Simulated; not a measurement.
# CH5ClInN: a short trajectory

What does CH5ClInN do in its first 25 fs with a Langevin thermostat, with the temperature set to 1500 K?

The runs use an electronic-structure code, Gaussian basis; BLYP/def2-SVP.

## (1) The relaxed structure

The structure was relaxed beforehand with PBE0-D4 in a triple-zeta def2 set. In takes the def2 core potential; no spin-orbit term is included.

SMILES `C[NH][InH][Cl]`, 9 atoms, charge 0, spin multiplicity 1.

Atoms are counted from 1 here; the program's logs count them from 0.

Bond lengths: C1–N2 1.445 Å, C1–H5 1.097 Å, C1–H6 1.092 Å, C1–H7 1.097 Å, N2–In3 1.988 Å, N2–H8 1.007 Å, In3–Cl4 2.341 Å, In3–H9 1.692 Å. Angles: N2–C1–H5 112.2°, N2–C1–H6 109.9°, N2–C1–H7 112.1°, H5–C1–H6 107.3°, H5–C1–H7 107.8°, H6–C1–H7 107.3°, C1–N2–In3 126.8°, C1–N2–H8 113.6°, In3–N2–H8 119.6°, N2–In3–Cl4 108.7°, N2–In3–H9 131.4°, Cl4–In3–H9 119.8°.

## (2) The run

in.yaml reads:

```yaml
crystal:
  periodic: [false, false, false]
  atoms:
    - {symbol: C, position_ang: [0.674218, 0.508034, -1.025377]}
    - {symbol: N, position_ang: [0.658102, -0.131229, 0.270691]}
    - {symbol: In, position_ang: [-0.947045, -0.653778, 1.321458]}
    - {symbol: Cl, position_ang: [-2.862209, -0.068501, 0.109856]}
    - {symbol: H, position_ang: [1.180302, -0.103758, -1.782617]}
    - {symbol: H, position_ang: [-0.347924, 0.672808, -1.371900]}
    - {symbol: H, position_ang: [1.170641, 1.486140, -0.997919]}
    - {symbol: H, position_ang: [1.576195, -0.310832, 0.643631]}
    - {symbol: H, position_ang: [-1.102282, -1.398894, 2.832177]}
basis:
  gaussian: {orbitals: def2-SVP}
hamiltonian: {xc: {name: BLYP}}
md: {timestep: 0.5 fs, n_steps: 50, ensemble: nvt_langevin, temperature: 1500, initial_velocities: maxwell_boltzmann, friction: 0.01, seed: 956}
```

The run is started by

```bash
dft run in.yaml --threads 4 --pin off --events-out ev --progress --plain --max-ram 10444MiB
```

What it wrote, shortened:

```text
Functional definition: BLYP
  name "BLYP"
  cite "Becke, Phys. Rev. A 38, 3098 (1988) doi:10.1103/PhysRevA.38.3098"
  cite "Lee, Yang & Parr, Phys. Rev. B 37, 785 (1988) doi:10.1103/PhysRevB.37.785"
[...]
1131 factors; their error is unknown
[...]
mean field -20297.23761840 eV, -745.9097245143 hartree, gradient 4.1e-5 eV, S^2 0.000000; 0 other end points of the search recorded, 0 dependent functions left out
[...]
reference -20297.23796883 eV, -745.9097373924 hartree; 28, 28 occupied and 69, 69 virtual orbitals, 1131 factors
md step     0: t =     0.00 fs  T =  1333.3 K  F+E_penalty+E_count = -20297.23761840 eV  E_kin = 1.551120 eV  (27 SCF iters)
[...]
md step    12: t =     6.00 fs  T =  1008.1 K  F+E_penalty+E_count = -20296.90414992 eV  E_kin = 1.172719 eV  (32 SCF iters)
[...]
md step    24: t =    12.00 fs  T =  1056.3 K  F+E_penalty+E_count = -20296.59551223 eV  E_kin = 1.228780 eV  (31 SCF iters)
[...]
md step    36: t =    18.00 fs  T =   953.6 K  F+E_penalty+E_count = -20296.21320441 eV  E_kin = 1.109313 eV  (31 SCF iters)
[...]
md step    48: t =    24.00 fs  T =   849.0 K  F+E_penalty+E_count = -20296.07529991 eV  E_kin = 0.987711 eV  (33 SCF iters)
[...]
md step    49: t =    24.50 fs  T =   891.0 K  F+E_penalty+E_count = -20296.08456668 eV  E_kin = 1.036553 eV  (33 SCF iters)
[...]
md step    50: t =    25.00 fs  T =   934.2 K  F+E_penalty+E_count = -20296.14240568 eV  E_kin = 1.086749 eV  (30 SCF iters)
Total energy: -20296.14275960 eV, -745.8694891955 hartree
Atom 0 at     0.906885     0.762304    -0.923409 Å, force    -4.456405    -1.610890    -2.631489 eV/Å
Atom 1 at     0.817554     0.094077     0.316681 Å, force     2.652038    -2.960529     2.792344 eV/Å
Atom 2 at    -1.008111    -0.695427     1.279122 Å, force     2.103837    -0.108428     0.329032 eV/Å
Atom 3 at    -2.945791    -0.232165     0.009855 Å, force    -0.308560     0.123659    -0.061072 eV/Å
Atom 4 at     0.958705    -0.018771    -1.801950 Å, force     0.418724     1.242849     0.650661 eV/Å
Atom 5 at    -0.231628     1.177362    -1.103114 Å, force     2.476526    -0.181005     0.075285 eV/Å
Atom 6 at     1.637536     1.540748    -1.059183 Å, force     0.852455     0.866805     0.097889 eV/Å
Atom 7 at     1.795844    -0.594295     0.498736 Å, force    -3.317277     2.225611    -0.387148 eV/Å
Atom 8 at    -0.635988    -1.433893     2.925726 Å, force    -0.421337     0.401928    -0.865503 eV/Å
Dipole moment:     0.286379    -0.181935     0.161536 e Å
```

It took 25 s on 4 threads of Intel Xeon 6975P-C, shared host.

## (3) Frames and traces

Every 4 steps, with energies from the start:

| time (fs) | T (K) | potential (meV) | N2–H8 (Å) |
| --- | --- | --- | --- |
| 0.0 | 1333 | 0.0 | 1.007 |
| 2.0 | 929 | 414.8 | 1.158 |
| 4.0 | 824 | 613.9 | 1.160 |
| 6.0 | 1008 | 333.5 | 1.014 |
| 8.0 | 671 | 865.6 | 0.915 |
| 10.0 | 1046 | 437.8 | 1.040 |
| 12.0 | 1056 | 642.1 | 1.183 |
| 14.0 | 790 | 887.6 | 1.187 |
| 16.0 | 1280 | 490.9 | 1.041 |
| 18.0 | 954 | 1024.4 | 0.884 |
| 20.0 | 1203 | 756.1 | 1.020 |
| 22.0 | 1006 | 993.2 | 1.203 |
| 24.0 | 849 | 1162.3 | 1.248 |

Positions (Å) and forces (eV/Å) at 25.0 fs:

```xyz
9

C     0.907    0.762   -0.923   -4.456   -1.611   -2.631
N     0.818    0.094    0.317    2.652   -2.961    2.792
In   -1.008   -0.695    1.279    2.104   -0.108    0.329
Cl   -2.946   -0.232    0.010   -0.309    0.124   -0.061
H     0.959   -0.019   -1.802    0.419    1.243    0.651
H    -0.232    1.177   -1.103    2.477   -0.181    0.075
H     1.638    1.541   -1.059    0.852    0.867    0.098
H     1.796   -0.594    0.499   -3.317    2.226   -0.387
H    -0.636   -1.434    2.926   -0.421    0.402   -0.866
```

## (4) Summary of results

| quantity | value |
| --- | --- |
| length | 50 steps of 0.5 fs |
| temperature, first and last frame | 1333, 934 K |
| temperature, second half | mean 1006 K, from 790 to 1351 K |
| swing of the potential | 1162 meV |
| range of N2–H8 | 0.884 to 1.252 Å |

The temperature starts at 1333 K and ranges from 644 to 1397 K; in so small a system it swings widely. The first value differs from the one set because the log counts other degrees of freedom than the draw of velocities did. N2–H8 swings most, by 0.37 Å; no bond breaks. A run of 25 fs gives no averages.
